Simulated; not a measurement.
# Cl3GeH2N: a spread of methods and bases

Aim: run Cl3GeH2N under a spread of inputs, and see what each costs and gives.

Computed with an electronic-structure code, Gaussian basis. Level: the settings change from run to run.

## 1. The geometry

An earlier PBE0-D4 in a triple-zeta def2 set relaxation fixed the geometry.

SMILES `[NH2][Ge]([Cl])([Cl])[Cl]`, 7 atoms, charge 0, spin multiplicity 1.

Atoms are counted from 1 here; the program's logs count them from 0.

Bond lengths: N1–Ge2 1.803 Å, N1–H6 1.011 Å, N1–H7 1.011 Å, Ge2–Cl3 2.123 Å, Ge2–Cl4 2.123 Å, Ge2–Cl5 2.140 Å. Angles: Ge2–N1–H6 114.1°, Ge2–N1–H7 114.1°, H6–N1–H7 110.1°, N1–Ge2–Cl3 108.1°, N1–Ge2–Cl4 108.1°, N1–Ge2–Cl5 115.5°, Cl3–Ge2–Cl4 110.8°, Cl3–Ge2–Cl5 107.2°, Cl4–Ge2–Cl5 107.1°.

## 2. revPBE0/6-31G*

Options: atoms shaken by 0.08 Å, a grid of angular degree 11, finite nuclei, D3(BJ) with three-body dispersion, high accuracy.

File in.yaml:

```yaml
crystal:
  periodic: [false, false, false]
  atoms:
    - {symbol: N, position_ang: [-0.339263, 0.628123, 1.060802]}
    - {symbol: Ge, position_ang: [0.151137, -0.459014, -0.380264]}
    - {symbol: Cl, position_ang: [1.561478, -1.793739, 0.359207]}
    - {symbol: Cl, position_ang: [-1.437285, -1.341712, -1.196265]}
    - {symbol: Cl, position_ang: [1.083109, 0.860190, -1.994120]}
    - {symbol: H, position_ang: [0.275954, 0.954827, 1.574340]}
    - {symbol: H, position_ang: [-1.379726, 1.121041, 0.799258]}
basis:
  gaussian: {orbitals: "6-31G*", final_grid: {core_spheres: 5, valence_spheres: 4, degree: 11}, nuclear_model: gaussian}
hamiltonian: {xc: {name: revPBE0}, dispersion: d3bjatm}
accuracy: high
output: {forces: true}
```

On the command line:

```bash
dft run in.yaml --threads 4 --pin off --events-out ev --progress --plain --max-ram 10444MiB
```

Standard output, shortened:

```text
Functional definition: revPBE0
  name "revPBE0"
  cite "Zhang & Yang, Phys. Rev. Lett. 80, 890 (1998) doi:10.1103/PhysRevLett.80.890"
  cite "Adamo & Barone, J. Chem. Phys. 110, 6158 (1999) doi:10.1063/1.478522"
  cite "Perdew, Burke & Ernzerhof, Phys. Rev. Lett. 77, 3865 (1996) doi:10.1103/PhysRevLett.77.3865"
[...]
2227 factors; integrals over basis functions are off by at most 8.6e-9 eV
[...]
mean field -95591.01656146 eV, -3512.9050647155 hartree, gradient 7.9e-8 eV, S^2 0.000000; 0 other end points of the search recorded, 0 dependent functions left out
[...]
reference -95591.01656278 eV, -3512.9050647639 hartree; 46, 46 occupied and 65, 65 virtual orbitals, 2227 factors
Total energy: -95591.50078014 eV, -3512.9228594237 hartree
Atom 0 at    -0.339263     0.628123     1.060802 Å, force   -12.000553    -4.647517    -9.465972 eV/Å
Atom 1 at     0.151137    -0.459014    -0.380264 Å, force     2.370781     4.281316     1.564702 eV/Å
Atom 2 at     1.561478    -1.793739     0.359207 Å, force     0.794376    -0.851192     0.143245 eV/Å
Atom 3 at    -1.437285    -1.341712    -1.196265 Å, force    -2.641635    -1.520439    -1.302723 eV/Å
Atom 4 at     1.083109     0.860190    -1.994120 Å, force    -0.493757    -0.945204     0.878943 eV/Å
Atom 5 at     0.275954     0.954827     1.574340 Å, force     7.403857     5.002851     6.581781 eV/Å
Atom 6 at    -1.379726     1.121041     0.799258 Å, force     4.566931    -1.319814     1.600025 eV/Å
Dipole moment:    -0.335423     0.120214     0.356323 e Å
```

It took 3 s on 4 threads of Arm Neoverse V2, shared host; peak memory 0.5 GiB.

Largest force 15.976 eV/Å, dipole 2.42 D.

## 3. B2PLYP/cc-pVTZ-DK

File in.yaml:

```yaml
crystal:
  periodic: [false, false, false]
  atoms:
    - {symbol: N, position_ang: [-0.477283, 0.545929, 0.985879]}
    - {symbol: Ge, position_ang: [0.188664, -0.396014, -0.399836]}
    - {symbol: Cl, position_ang: [1.682717, -1.703692, 0.350935]}
    - {symbol: Cl, position_ang: [-1.402428, -1.493517, -1.277146]}
    - {symbol: Cl, position_ang: [1.088227, 0.764184, -1.956950]}
    - {symbol: H, position_ang: [0.220958, 1.052564, 1.513571]}
    - {symbol: H, position_ang: [-1.239556, 1.162445, 0.737846]}
basis:
  gaussian: {orbitals: cc-pVTZ-DK}
hamiltonian: {xc: {name: B2PLYP}}
output: {forces: true}
```

The command is unchanged.

Standard output, shortened:

```text
Functional definition: B2PLYP
  name "B2PLYP"
  cite "Grimme, J. Chem. Phys. 124, 034108 (2006) doi:10.1063/1.2148954"
  cite "Becke, Phys. Rev. A 38, 3098 (1988) doi:10.1103/PhysRevA.38.3098"
  cite "Lee, Yang & Parr, Phys. Rev. B 37, 785 (1988) doi:10.1103/PhysRevB.37.785"
[...]
1229 factors; integrals over basis functions are off by at most 7.7e-4 eV
[...]
mean field -96293.88612908 eV, -3538.7350449033 hartree, gradient 9.0e-6 eV, S^2 0.000000; 0 other end points of the search recorded, 0 dependent functions left out
25 core orbitals not correlated: weight in the atoms' cores, before any rotation towards them, 1.000 or more for the frozen orbitals, at most 0.000 for the correlated occupied ones
reference -96293.88631111 eV, -3538.7350515930 hartree; 21, 21 occupied and 157, 157 virtual orbitals, 1229 factors
second order -32.09511877 eV of doubles, -0.00000000 eV of singles
[...]
Total energy: -96302.55199318 eV, -3539.0535095352 hartree
Relativity: scalar
Atom 0 at    -0.477283     0.545929     0.985879 Å, force    -0.035546    -0.029408     0.063236 eV/Å
Atom 1 at     0.188664    -0.396014    -0.399836 Å, force    -0.046496     0.112210     0.103097 eV/Å
Atom 2 at     1.682717    -1.703692     0.350935 Å, force     0.098591    -0.093023     0.058032 eV/Å
Atom 3 at    -1.402428    -1.493517    -1.277146 Å, force    -0.112923    -0.078331    -0.053245 eV/Å
Atom 4 at     1.088227     0.764184    -1.956950 Å, force     0.069650     0.086721    -0.120385 eV/Å
Atom 5 at     0.220958     1.052564     1.513571 Å, force    -0.007052     0.002827    -0.036402 eV/Å
Atom 6 at    -1.239556     1.162445     0.737846 Å, force     0.033776    -0.000995    -0.014335 eV/Å
Dipole moment:    -0.111006     0.405316     0.266070 e Å
```

Run time: 11 s. Hardware: 4 threads of Arm Neoverse V2, shared host; peak memory 0.69 GiB.

Largest force 0.164 eV/Å, dipole 2.39 D.

## 4. wPBEh/cc-pVTZ

This run has the search for lower states set to light.

in.yaml: that of step 3 with these lines changed.

```diff
@@ -11,4 +11,5 @@
 basis:
-  gaussian: {orbitals: cc-pVTZ-DK}
-hamiltonian: {xc: {name: B2PLYP}}
+  gaussian: {orbitals: cc-pVTZ}
+hamiltonian: {xc: {name: wPBEh}}
+scf: {lower_state_search: light}
 output: {forces: true}
```

Same command.

Standard output, shortened:

```text
Functional definition: wPBEh
  name "wPBEh"
  cite "Heyd, Scuseria & Ernzerhof, J. Chem. Phys. 118, 8207 (2003) doi:10.1063/1.1564060"
  cite "Krukau, Vydrov, Izmaylov & Scuseria, J. Chem. Phys. 125, 224106 (2006) doi:10.1063/1.2404663"
  cite "Heyd & Scuseria, J. Chem. Phys. 120, 7274 (2004) doi:10.1063/1.1668634"
  cite "Ernzerhof & Perdew, J. Chem. Phys. 109, 3313 (1998) doi:10.1063/1.476928"
  cite "Perdew, Burke & Ernzerhof, Phys. Rev. Lett. 77, 3865 (1996) doi:10.1103/PhysRevLett.77.3865"
  parent pbe
[...]
1609 factors; their error is unknown
93 factors; integrals over basis functions are off by at most 3.4e-7 eV
[...]
mean field -95596.79459903 eV, -3513.1174036797 hartree, gradient 4.1e-5 eV, S^2 0.000000; 0 other end points of the search recorded, 0 dependent functions left out
[...]
reference -95596.79463958 eV, -3513.1174051698 hartree; 46, 46 occupied and 157, 157 virtual orbitals, 1609 factors
Total energy: -95596.79463958 eV, -3513.1174051698 hartree
Atom 0 at    -0.477283     0.545929     0.985879 Å, force    -0.006422     0.004252     0.012945 eV/Å
Atom 1 at     0.188664    -0.396014    -0.399836 Å, force    -0.045476     0.087600     0.097808 eV/Å
Atom 2 at     1.682717    -1.703692     0.350935 Å, force     0.071541    -0.067411     0.036414 eV/Å
Atom 3 at    -1.402428    -1.493517    -1.277146 Å, force    -0.077290    -0.057049    -0.041856 eV/Å
Atom 4 at     1.088227     0.764184    -1.956950 Å, force     0.047856     0.056656    -0.083004 eV/Å
Atom 5 at     0.220958     1.052564     1.513571 Å, force    -0.025502    -0.009397    -0.027464 eV/Å
Atom 6 at    -1.239556     1.162445     0.737846 Å, force     0.035292    -0.014649     0.005158 eV/Å
Dipole moment:    -0.112223     0.408682     0.268836 e Å
```

It took 4.4 s on 4 threads of Arm Neoverse V2, shared host; peak memory 0.81 GiB.

Largest force 0.139 eV/Å, dipole 2.41 D.

## 5. r2SCAN0/def2-TZVP

Set apart from the defaults: D3(BJ) dispersion, high accuracy.

in.yaml: that of step 4 with these lines changed.

```diff
@@ -11,5 +11,5 @@
 basis:
-  gaussian: {orbitals: cc-pVTZ}
-hamiltonian: {xc: {name: wPBEh}}
-scf: {lower_state_search: light}
+  gaussian: {orbitals: def2-TZVP}
+hamiltonian: {xc: {name: r2SCAN0}, dispersion: d3bj}
+accuracy: high
 output: {forces: true}
```

The command is unchanged.

Standard output, shortened:

```text
Warning: the engine holds no damping parameters fitted to this dispersion correction and functional, so the run takes those fitted to r2scan0 beside the three-body term, which d3bj leaves out (hamiltonian.dispersion, under Limitations)
Functional definition: r2SCAN0
  name "r2SCAN0"
  cite "Bursch, Neugebauer, Ehlert & Grimme, J. Chem. Phys. 156, 134105 (2022) doi:10.1063/5.0086040"
  cite "Furness, Kaplan, Ning, Perdew & Sun, J. Phys. Chem. Lett. 11, 8208 (2020) doi:10.1021/acs.jpclett.0c02405"
  cite "Furness, Kaplan, Ning, Perdew & Sun, J. Phys. Chem. Lett. 11, 9248 (2020) doi:10.1021/acs.jpclett.0c03077"
  parent r2scan
[...]
3290 factors; integrals over basis functions are off by at most 5.4e-9 eV
[...]
mean field -95610.47407901 eV, -3513.6201152967 hartree, gradient 2.8e-8 eV, S^2 0.000000; 0 other end points of the search recorded, 0 dependent functions left out
[...]
reference -95610.47407956 eV, -3513.6201153169 hartree; 46, 46 occupied and 156, 156 virtual orbitals, 3290 factors
Total energy: -95610.55689070 eV, -3513.6231585701 hartree
Atom 0 at    -0.477283     0.545929     0.985879 Å, force     0.080448     0.063312    -0.141963 eV/Å
Atom 1 at     0.188664    -0.396014    -0.399836 Å, force    -0.025260     0.012331     0.049504 eV/Å
Atom 2 at     1.682717    -1.703692     0.350935 Å, force    -0.135055     0.119677    -0.067510 eV/Å
Atom 3 at    -1.402428    -1.493517    -1.277146 Å, force     0.143500     0.100883     0.079709 eV/Å
Atom 4 at     1.088227     0.764184    -1.956950 Å, force    -0.077821    -0.098547     0.135477 eV/Å
Atom 5 at     0.220958     1.052564     1.513571 Å, force    -0.130514    -0.088132    -0.100871 eV/Å
Atom 6 at    -1.239556     1.162445     0.737846 Å, force     0.144701    -0.109525     0.045652 eV/Å
Dipole moment:    -0.106361     0.418899     0.259206 e Å
```

Run time: 19 s. Hardware: 4 threads of Arm Neoverse V2, shared host; peak memory 1.3 GiB.

Largest force 0.193 eV/Å, dipole 2.42 D.

## 6. wB97X/cc-pVTZ-DK

Set apart from the defaults: multiplicity 3.

in.yaml: that of step 5 with these lines changed.

```diff
@@ -11,5 +11,5 @@
 basis:
-  gaussian: {orbitals: def2-TZVP}
-hamiltonian: {xc: {name: r2SCAN0}, dispersion: d3bj}
-accuracy: high
+  gaussian: {orbitals: cc-pVTZ-DK}
+magnetization: {spin_polarized: true, initial_magnetization: 2}
+hamiltonian: {xc: {name: wB97X}}
 output: {forces: true}
```

Launched as before.

Standard output:

```text
Functional definition: wB97X
  name "wB97X"
  cite "Chai & Head-Gordon, J. Chem. Phys. 128, 084106 (2008) doi:10.1063/1.2834918"
  cite "Becke, J. Chem. Phys. 107, 8554 (1997) doi:10.1063/1.475007"
  parameter omega = 0.3/bohr
  parameter cx = 0.157706
  parameter cx1 = 0.726479
  parameter cx2 = 1.04760
  parameter cx3 = -5.70635
  parameter cx4 = 13.2794
  parameter css1 = -4.33879
  parameter css2 = 18.2308
  parameter css3 = -31.7430
  parameter css4 = 17.2901
  parameter cos1 = 2.37031
  parameter cos2 = -11.3995
  parameter cos3 = 6.58405
  parameter cos4 = -3.78132
  # The coefficients of nought are those of the uniform gas.
  exchange = spin_sum(e_x_unif_sr(omega)*poly(b97_u_x, 1 - cx, cx1, cx2, cx3, cx4)) + cx*exact_x_sr(omega)
      + exact_x_lr(omega)
  correlation = spin_sum(e_c_pw_same_spin*poly(b97_u_same, 1, css1, css2, css3, css4))
      + integral(e_c_pw_opposite_spin*poly(b97_u_opposite, 1, cos1, cos2, cos3, cos4))
1562 factors; their error is unknown
260 factors; integrals over basis functions are off by at most 3.4e-5 eV
mean field evaluation 1: about -96314.4619 eV, gradient 3.8e1 eV
mean field evaluation 2: about -96304.8672 eV, gradient 5.7e1 eV
mean field evaluation 4: about -96319.8138 eV, gradient 4.9e0 eV
mean field evaluation 8: about -96320.0128 eV, gradient 3.0e-1 eV
mean field evaluation 16: about -96320.6074 eV, gradient 1.7e0 eV
mean field evaluation 32: about -96320.9464 eV, gradient 3.8e0 eV
mean field -96321.03326369 eV, -3539.7326836993 hartree, gradient 3.7e-5 eV, S^2 2.013111; 6 other end points of the search recorded, 0 dependent functions left out
the calculation of the forces begins
reference -96321.03323866 eV, -3539.7326827796 hartree; 47, 45 occupied and 156, 158 virtual orbitals, 1562 factors
Total energy: -96321.03323866 eV, -3539.7326827796 hartree
Relativity: scalar
Atom 0 at    -0.477283     0.545929     0.985879 Å, force    -1.373569     3.383882     3.063915 eV/Å
Atom 1 at     0.188664    -0.396014    -0.399836 Å, force     1.275769    -3.280650    -2.859639 eV/Å
Atom 2 at     1.682717    -1.703692     0.350935 Å, force     1.485010    -1.449997     1.140180 eV/Å
Atom 3 at    -1.402428    -1.493517    -1.277146 Å, force    -1.922043    -1.220211    -0.658016 eV/Å
Atom 4 at     1.088227     0.764184    -1.956950 Å, force     1.284498     2.194272    -2.151318 eV/Å
Atom 5 at     0.220958     1.052564     1.513571 Å, force     0.156706     0.147378     1.015869 eV/Å
Atom 6 at    -1.239556     1.162445     0.737846 Å, force    -0.906372     0.225326     0.449010 eV/Å
Dipole moment:    -0.427146     0.910705     0.931253 e Å
```

Wall time 32 s (4 threads of Arm Neoverse V2, shared host); peak memory 1.3 GiB.

Largest force 4.767 eV/Å, dipole 6.58 D, ⟨S²⟩ 2.013.

(Continued in part 2 of 2.)
